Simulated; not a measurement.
# AlGaN2: N on a Ga site, part 3 of 3

What does a N on a Ga site cost in AlGaN2, and how do its neighbours move? 

DFT PBE, scalar-relativistic, plane waves, PAW. The steps go on from the part before.

**7. The output, continued: N on a Ga site (a), charge +1, atoms relaxed at the host's cell**

The log, continued:

```text
  k-point 0 ↑: bands = ["-13.0196", "-7.1364", "-7.0807", "-7.0148", "-6.8354", "-6.6826", "-6.5597", "-6.4771", "-6.4641", "-6.4076", "-6.3799", "-6.3453", "-6.3301", "-6.0659", "-5.9767", "-5.9741", "-5.8038", "-5.7939", "-5.7304", "-5.5183", "-5.4557", "-5.2609", "-5.2570", "-5.2556", "-5.2491", "-5.2465", "-5.2385", "-5.2345", "-5.2329", "-5.2236", "-5.1843", "-5.1843", "-5.1731", "-5.1010", "-5.0922", "-5.0752", "-5.0678", "-5.0602", "-5.0596", "-4.9501", "-4.4423", "-4.4039", "-4.3271", "-4.2868", "-4.2849", "-4.2377", "-4.1835", "-4.1430", "-4.1054", "-4.0987", "-4.0364", "-1.9576", "1.4107", "1.4847", "1.6101", "2.0139", "2.0912", "2.2302", "2.2862", "2.4125", "2.4880", "2.7360", "2.8630", "2.9152", "3.4604", "3.5180", "3.7987", "4.2003", "4.3353", "4.4696", "4.6046", "4.8789", "4.9145", "4.9831", "5.0005", "5.0372", "5.0737", "5.1842", "5.2202", "5.5124", "5.6232", "5.7349", "5.9713", "5.9848", "6.0697", "6.1013", "6.1466", "6.1776", "6.1817", "6.3007", "6.3016", "6.8230", "7.0834", "7.1306", "7.1800", "7.2191", "7.2594", "7.4289", "7.4558", "8.0747", "9.9371", "10.0437", "12.1395", "12.5953", "12.6531", "12.7513", "12.9616", "13.1000", "13.2669", "13.2961", "13.3556", "13.4450", "13.4599", "13.4801", "13.7070", "13.8841", "14.3026", "14.3428", "15.1641", "15.4540", "15.6272", "15.7370", "15.9691", "15.9853", "16.0723", "16.5215", "16.7270", "17.0370", "17.2123", "17.2675", "17.5305", "17.6300"]
  k-point 1 ↑: bands = ["-13.0197", "-7.3578", "-6.8951", "-6.8793", "-6.7488", "-6.6961", "-6.6073", "-6.5632", "-6.4583", "-6.4145", "-6.4077", "-6.3438", "-6.3080", "-6.0727", "-5.9746", "-5.9742", "-5.8045", "-5.7928", "-5.7318", "-5.5210", "-5.4580", "-5.2741", "-5.2686", "-5.2597", "-5.2528", "-5.2463", "-5.2413", "-5.2338", "-5.2278", "-5.2229", "-5.1878", "-5.1346", "-5.1252", "-5.0906", "-5.0852", "-5.0795", "-5.0557", "-4.9793", "-4.9622", "-4.9175", "-4.7790", "-4.7036", "-4.5113", "-4.4132", "-4.3079", "-4.1522", "-4.0935", "-4.0706", "-4.0262", "-3.9058", "-3.8839", "-1.9746", "1.2580", "1.4794", "1.5787", "1.7897", "2.1766", "2.3535", "2.4857", "2.4956", "2.5851", "2.8631", "2.8694", "3.0797", "3.2759", "3.8164", "3.9501", "3.9608", "4.0590", "4.1083", "4.3140", "4.4355", "4.6598", "4.9068", "5.1395", "5.2932", "5.3178", "5.6418", "5.7241", "5.7570", "5.8142", "5.8535", "5.8800", "5.9483", "5.9495", "5.9878", "6.0645", "6.1163", "6.2588", "6.5316", "6.5695", "6.6466", "6.8001", "6.8867", "6.9154", "7.0593", "7.0611", "7.2298", "7.3920", "8.2380", "9.9884", "10.0342", "11.5755", "12.1085", "12.4090", "12.6189", "12.8606", "13.4347", "13.5301", "13.6552", "13.7011", "13.9244", "13.9950", "14.2998", "14.3376", "14.4990", "14.7448", "14.8583", "15.0512", "15.2418", "15.5840", "15.6719", "15.8502", "15.9566", "16.0167", "16.0758", "16.3637", "16.8980", "17.0452", "17.2814", "17.3333", "17.4789"]
  k-point 2 ↑: bands = ["-13.0197", "-7.3542", "-6.9401", "-6.8590", "-6.7687", "-6.6714", "-6.5993", "-6.5206", "-6.4775", "-6.4363", "-6.3742", "-6.3424", "-6.3286", "-6.0638", "-6.0025", "-5.9542", "-5.8039", "-5.7930", "-5.7261", "-5.5237", "-5.4541", "-5.2774", "-5.2632", "-5.2617", "-5.2561", "-5.2457", "-5.2399", "-5.2273", "-5.2216", "-5.2135", "-5.2026", "-5.1608", "-5.1377", "-5.0924", "-5.0819", "-5.0670", "-5.0627", "-5.0586", "-4.9363", "-4.8571", "-4.7590", "-4.7227", "-4.5559", "-4.3627", "-4.2844", "-4.1495", "-4.1102", "-4.0565", "-3.9928", "-3.9625", "-3.8946", "-1.9664", "1.3071", "1.4416", "1.5719", "1.8730", "2.0803", "2.3327", "2.4055", "2.4812", "2.6215", "2.7601", "3.0535", "3.1397", "3.3435", "3.5075", "3.8117", "4.0539", "4.1787", "4.2633", "4.3545", "4.5054", "4.6281", "5.0074", "5.0652", "5.2109", "5.2985", "5.6313", "5.7020", "5.7233", "5.7695", "5.8395", "5.8752", "5.9479", "5.9675", "6.0008", "6.0473", "6.1379", "6.2570", "6.5034", "6.6212", "6.7214", "6.8207", "6.8701", "6.9210", "7.0077", "7.0999", "7.2042", "7.3411", "8.2402", "9.9514", "10.1334", "11.6215", "11.9015", "12.3482", "12.6588", "13.1262", "13.2776", "13.4498", "13.6640", "13.7740", "13.9233", "14.1436", "14.2111", "14.3829", "14.4623", "14.7670", "14.8578", "14.9320", "15.3834", "15.5587", "15.7114", "15.8544", "15.9456", "16.0448", "16.2151", "16.3335", "16.7604", "17.0375", "17.1715", "17.3090", "17.4621"]
  k-point 3 ↓: bands = ["-13.0306", "-7.3263", "-6.9230", "-6.8502", "-6.7576", "-6.6589", "-6.5845", "-6.5051", "-6.4681", "-6.4218", "-6.3636", "-6.3304", "-6.3208", "-5.9106", "-5.8559", "-5.8096", "-5.8011", "-5.7732", "-5.7087", "-5.5215", "-5.4522", "-5.2756", "-5.2617", "-5.2597", "-5.2545", "-5.2443", "-5.2377", "-5.2262", "-5.2203", "-5.2115", "-5.1994", "-5.1533", "-5.1317", "-5.0917", "-5.0780", "-5.0650", "-5.0618", "-5.0552", "-4.9206", "-4.8425", "-4.7353", "-4.6969", "-4.5131", "-4.2854", "-4.2521", "-4.1203", "-4.0816", "-4.0055", "-3.9588", "-3.8563", "-3.8320", "-1.9420", "1.3189", "1.4349", "1.6668", "1.9029", "2.1563", "2.3737", "2.4372", "2.5048", "2.6486", "2.7913", "3.0794", "3.1695", "3.3684", "3.5289", "3.8412", "4.0971", "4.2140", "4.3157", "4.3839", "4.5373", "4.6462", "5.0475", "5.1057", "5.2443", "5.3261", "5.6549", "5.7305", "5.7522", "5.8122", "5.8773", "5.9211", "5.9939", "6.0226", "6.0540", "6.1020", "6.2114", "6.3191", "6.5451", "6.6619", "6.7743", "6.8750", "6.9343", "6.9640", "7.0674", "7.1907", "7.5010", "7.6420", "8.8722", "10.1168", "10.3151", "11.6505", "11.9196", "12.3778", "12.6786", "13.1401", "13.2921", "13.4712", "13.6958", "13.8109", "13.9603", "14.1887", "14.2323", "14.3984", "14.4843", "14.8147", "14.8831", "14.9742", "15.3965", "15.5693", "15.7212", "15.8747", "15.9675", "16.0708", "16.2327", "16.3576", "16.7766", "17.0484", "17.1965", "17.3402", "17.4816"]
--- Relaxed structure (7 steps of the walk, 7 accepted, 0 SCFs on fresh bases) ---
  F+E_penalty+E_count = -37339.12695532 eV   max|allowed force component| = 5.278e-3 eV/Å
  atoms:
    - { symbol: Al, position: [0.0005199742812500296, 0.7554359846957884, 0.27133900205031264] }
    - { symbol: Al, position: [0.7299463745181751, 0.4848480392048279, 0.730174163574248] }
    - { symbol: Al, position: [0.24774739112138067, 0.49728675946529477, 0.2487945823282269] }
    - { symbol: Al, position: [0.7548224327760562, 0.0023086926893401416, 0.2537890913308507] }
    - { symbol: Al, position: [0.5017974839630255, 0.7492828654796879, 0.7477358460975109] }
    - { symbol: Al, position: [-0.0002923350580943951, 0.24924105392930057, 0.7527250583880505] }
    - { symbol: Al, position: [0.498968915991594, 0.24863531382627924, 0.24749427406631866] }
    - { symbol: Al, position: [0.2522288323784898, 0.0018924165486838007, 0.7540176815449724] }
    - { symbol: N, position: [-0.0032337054770343043, -0.046554635134685225, 0.0007561189362718249] }
    - { symbol: Ga, position: [0.7490849079851112, 0.7507016492798333, 0.5031479327065328] }
    - { symbol: Ga, position: [0.27801310435429427, 0.7538189008364152, 0.0007567491283515365] }
    - { symbol: Ga, position: [0.7531743846896124, 0.24759227221929264, 0.0007581875640484561] }
    - { symbol: Ga, position: [0.5011815615117116, -0.00037639269209760625, 0.5023021084645174] }
    - { symbol: Ga, position: [-0.00036331498107315273, 0.4980777882423568, 0.49920645832895966] }
    - { symbol: Ga, position: [0.5012972414644088, 0.4975419080162266, 0.0007573564020289228] }
    - { symbol: Ga, position: [0.24670529127696234, 0.2483298757439021, 0.49838275164865486] }
    - { symbol: N, position: [0.9911851842214314, 0.7930577412890859, 0.0007455803700489587] }
    - { symbol: N, position: [0.7453169326586913, 0.4945244271287411, 0.49872321910813433] }
    - { symbol: N, position: [0.24272376188302014, 0.4964032914154149, 0.0007560851103556628] }
    - { symbol: N, position: [0.7334595427682733, 0.9908243347379595, 0.000762854459228964] }
    - { symbol: N, position: [0.49320517348547077, 0.7435685535623713, 0.49884335447444866] }
    - { symbol: N, position: [0.995121676210561, 0.2454864547981117, 0.5026811104373745] }
    - { symbol: N, position: [0.4961877641589663, 0.24408865574526167, 0.0007537623727750209] }
    - { symbol: N, position: [0.24734745907461336, 0.9965626381434776, 0.5027845342437532] }
    - { symbol: N, position: [0.7539571933887205, 0.7550541599260772, 0.24938984845877296] }
    - { symbol: N, position: [0.5053415006646618, 0.5064336929876191, 0.7521393382425823] }
    - { symbol: N, position: [0.0056526933051445905, 0.5089190253176104, 0.24765914114926785] }
    - { symbol: N, position: [0.50777088284346, 0.007535206432175784, 0.25360472378923266] }
    - { symbol: N, position: [0.25491969046966234, 0.7546830663625228, 0.7479069507477804] }
    - { symbol: N, position: [0.7587446622333088, 0.26200237911069346, 0.7538503017705187] }
    - { symbol: N, position: [0.26698946874076857, 0.264086376563779, 0.2624357979563851] }
    - { symbol: N, position: [0.00531454589737651, 0.0024006653286531843, 0.7390977775494852] }
--- Löwdin populations: 32 sites ---
  site symbol       q [e]    m [muB]
     0     Al      1.8746    -0.0055
     1     Al      1.8746    -0.0055
     2     Al      1.8816    -0.0011
     3     Al      1.8851    -0.0031
     4     Al      1.8851    -0.0031
     5     Al      1.8816    -0.0011
     6     Al      1.8855    -0.0035
     7     Al      1.8855    -0.0035
     8      N      4.8374     0.0571
     9     Ga     12.2502    -0.0065
    10     Ga     12.2309    -0.0075
    11     Ga     12.2442    -0.0041
    12     Ga     12.2436     0.0041
    13     Ga     12.2436     0.0041
    14     Ga     12.2430     0.0015
    15     Ga     12.2502    -0.0065
    16      N      5.2776    -0.0555
    17      N      5.8534     0.0117
    18      N      5.8383     0.0010
    19      N      5.7201     0.2845
    20      N      5.8450     0.0142
    21      N      5.8450     0.0142
    22      N      5.8493     0.0176
    23      N      5.8534     0.0117
    24      N      5.8580     0.0139
    25      N      5.8580     0.0139
    26      N      5.8538     0.0024
    27      N      5.8355     0.0097
    28      N      5.8355     0.0097
    29      N      5.8538     0.0024
    30      N      5.7216     0.3120
    31      N      5.7216     0.3118
  spilling = 0.003937 (of n_electrons = 199.000000)
```

Run time: 5.4 min. Hardware: 4 threads of Arm Neoverse N1, shared host; peak memory 1.3 GiB.

Relaxation path:

| step | energy from step 1 (eV/cell) | largest force component (eV/Å) |
| --- | --- | --- |
| 1 | 0.0000 | 1.0286 |
| 2 | -0.1797 | 0.5404 |
| 3 | -0.2462 | 0.2390 |
| 4 | -0.2548 | 0.1476 |
| 5 | -0.2558 | 0.0704 |
| 6 | -0.2562 | 0.0053 |
| 7 | -0.2562 | 0.0053 |

Step 1 is the start. Step 7 solves the same geometry again.

The largest move, 0.17 Å, is shared by several atoms, N9 among them.

The cell's moment is 1.00 μB; within the atoms' spheres the largest parts sit on N31 (0.22), N32 (0.22), N20 (0.20).

The maps below use the cell's axes, with the origin moved to put the defect at the centre.

Density in a lattice plane of the grid's cell (edges 7.75 and 7.75 Å, at 0.504 of the third edge), which holds Al and N and Ga.

Ten even steps from '0' (0.03 e/Å³) to '9' (35.85 e/Å³):
```
551000000000000000000001
000000000000000000000000
000000000000000000000000
000000000000000000000000
000000000000000000000000
000000000000000000000000
000000000000000000000000
000000000000000000000000
000000000000000000000000
000000000000000000000000
000000000000000000000000
000000000000000000000000
000000000000000000000000
000000000000000000000000
000000000000000000000000
000000000000000000000000
000000000000000000000000
000000000000000000000000
010000000000000000000000
493000000000000000000000
```
Columns run along the first of these edges and rows up along the second, over one cell in 24 and 20 even steps from the bottom left corner. Atoms in the plane (fractional): Al at (0.29, 0.76), Al at (0.79, 0.24), N at (0.49, 0.49), Ga at (0.04, 0.99), N at (0.33, 0.49), N at (0.78, 0.99), N at (0.05, 0.73), N at (0.54, 0.23).

ELF in the same plane.

Values, 12 rows by 12 columns:
```
0.07 0.19 0.22 0.10 0.13 0.12 0.05 0.11 0.73 0.76 0.75 0.23
0.54 0.77 0.69 0.13 0.05 0.17 0.09 0.12 0.46 0.45 0.19 0.18
0.62 0.52 0.86 0.04 0.03 0.13 0.05 0.04 0.05 0.03 0.04 0.53
0.73 0.80 0.71 0.06 0.47 0.24 0.06 0.06 0.03 0.02 0.11 0.71
0.49 0.35 0.12 0.62 0.88 0.65 0.63 0.69 0.06 0.02 0.12 0.43
0.03 0.02 0.17 0.82 0.14 0.82 0.32 0.88 0.05 0.02 0.05 0.06
0.06 0.03 0.32 0.85 0.69 0.68 0.85 0.36 0.06 0.06 0.11 0.10
0.10 0.05 0.16 0.41 0.17 0.19 0.39 0.69 0.71 0.14 0.09 0.18
0.06 0.04 0.04 0.02 0.02 0.52 0.61 0.68 0.89 0.02 0.03 0.12
0.09 0.13 0.11 0.04 0.10 0.75 0.63 0.76 0.51 0.10 0.44 0.27
0.22 0.19 0.17 0.06 0.13 0.49 0.50 0.25 0.25 0.86 0.85 0.56
0.01 0.04 0.19 0.06 0.06 0.08 0.04 0.04 0.64 0.42 0.55 0.43
```
Columns run along the first of these edges and rows up along the second, over one cell in 12 and 12 even steps from the bottom left corner. Atoms in the plane (fractional): Al at (0.29, 0.76), Al at (0.79, 0.24), N at (0.49, 0.49), Ga at (0.04, 0.99), N at (0.33, 0.49), N at (0.78, 0.99), N at (0.05, 0.73), N at (0.54, 0.23).

Both are smooth fields of the valence electrons: close to the nuclei they are not physical.

Spin density (up less down) in a lattice plane of the grid's cell (edges 7.75 and 7.75 Å, at 0.504 of the third edge), which holds Al and N and Ga.

Ten even steps from '0' (-0.05 e/Å³) to '9' (0.49 e/Å³):
```
000000000000000001111100
000000000000000000011000
000000000000000000000000
000000000000000000000000
000000000000000000000000
000000000000000000000000
000000000000000000000000
000000000000000000000000
000000000010021100000000
000001110110372100000000
000000000100441000000000
000000000000110010000000
000000000000011110000000
000000000001353110000000
000000000012792100000000
000000000011253110000000
000000000001452110000000
000000000011211110010000
000000000011111000111000
000000000001100001111100
```
Columns run along the first of these edges and rows up along the second, over one cell in 24 and 20 even steps from the bottom left corner. Atoms in the plane (fractional): Al at (0.29, 0.76), Al at (0.79, 0.24), N at (0.49, 0.49), Ga at (0.04, 0.99), N at (0.33, 0.49), N at (0.78, 0.99), N at (0.05, 0.73), N at (0.54, 0.23).

Maxima of ELF outside the ion cores: 0.92 beside N, off the lines to its neighbours, 0.6 Å from N; 0.91 on the N–Al line, 0.8 Å from N; 0.86 on the N–N line, 0.6 Å from N.

**8. Formation energy and levels**

| charge | E(defect cell) - E(host) (eV) | image and alignment correction (eV) | over the neutral state, Fermi level at the valence top (eV) | formation energy (eV) | moment over the host's (μB) | largest move (Å) | neighbours |
| --- | --- | --- | --- | --- | --- | --- | --- |
| +2 | 3388.916 | 0.335 | -1.022 | 6.40 | 0.00 | 0.38 | 4 N at 1.59 Å |
| +1 | 3397.771 | -0.190 | -0.772 | 6.65 | 1.00 | 0.39 | 1 N at 1.23 Å, 1 N at 2.16 Å, 2 N at 2.20 Å, 2 Al at 2.98 Å |
| 0 | 3406.433 | 0.000 | 0.000 | 7.43 | 0.00 | 0.53 | 1 N at 1.23 Å, 1 N at 2.30 Å, 2 N at 2.35 Å, 2 Al at 2.87 Å, 1 Ga at 2.96 Å |

Atoms are taken from and returned to the elements' standard states: Ga -3783.020 eV, N -384.013 eV an atom at this level. Charged cells are corrected for image charges with the static dielectric tensor and aligned with the host's potential at far atoms (dft place-levels); the valence top of the host lies at 8.080 eV on the runs' scale, and no band-filling term is added.

| Fermi level (eV) | charge +2 | charge +1 | charge 0 |
| --- | --- | --- | --- |
| 0.00 | 6.40 | 6.65 | 7.43 |
| 0.66 | 7.73 | 7.32 | 7.43 |
| 1.32 | 9.05 | 7.98 | 7.43 |
| 1.98 | 10.37 | 8.64 | 7.43 |
| 2.65 | 11.69 | 9.30 | 7.43 |

**9. Outcome**

The summary covers parts 1 to 3.

| quantity | value |
| --- | --- |
| formation energy, neutral | 7.43 eV |
| nearest atoms after relaxation, one image of each, neutral | 1 N at 1.23 Å, 1 N at 2.30 Å, 2 N at 2.35 Å, 2 Al at 2.87 Å, 1 Ga at 2.96 Å |
| level (+2/+1) above the valence top | 0.25 eV |
| level (+1/0) above the valence top | 0.77 eV |

What this shows: The neutral defect costs 7.43 eV against the elements. Spin polarisation was off in the neutral run, so a moment could not show there. Spin was allowed in some charges only (not in 0): their moments are zero by construction, and levels between the two kinds of run can be off. Among the charges computed the stable one is +2 at the valence top, changing to +1 at 0.25 eV, changing to 0 at 0.77 eV, in a gap of 2.65 eV. The alignment term, up to 0.88 eV here, is marked as doubtful by the program in a cell of this size. Levels are placed in the host's Kohn-Sham gap, which is usually too small at this level and squeezes them. A cell of 32 sites leaves finite-size errors of tenths of an eV, or more where the defect fills or empties host bands. Other minima may exist. Starting moments were lost in some runs.

A log calls its force constants unconverged on the k mesh, so modes and the static dielectric constant formed from them are rough.
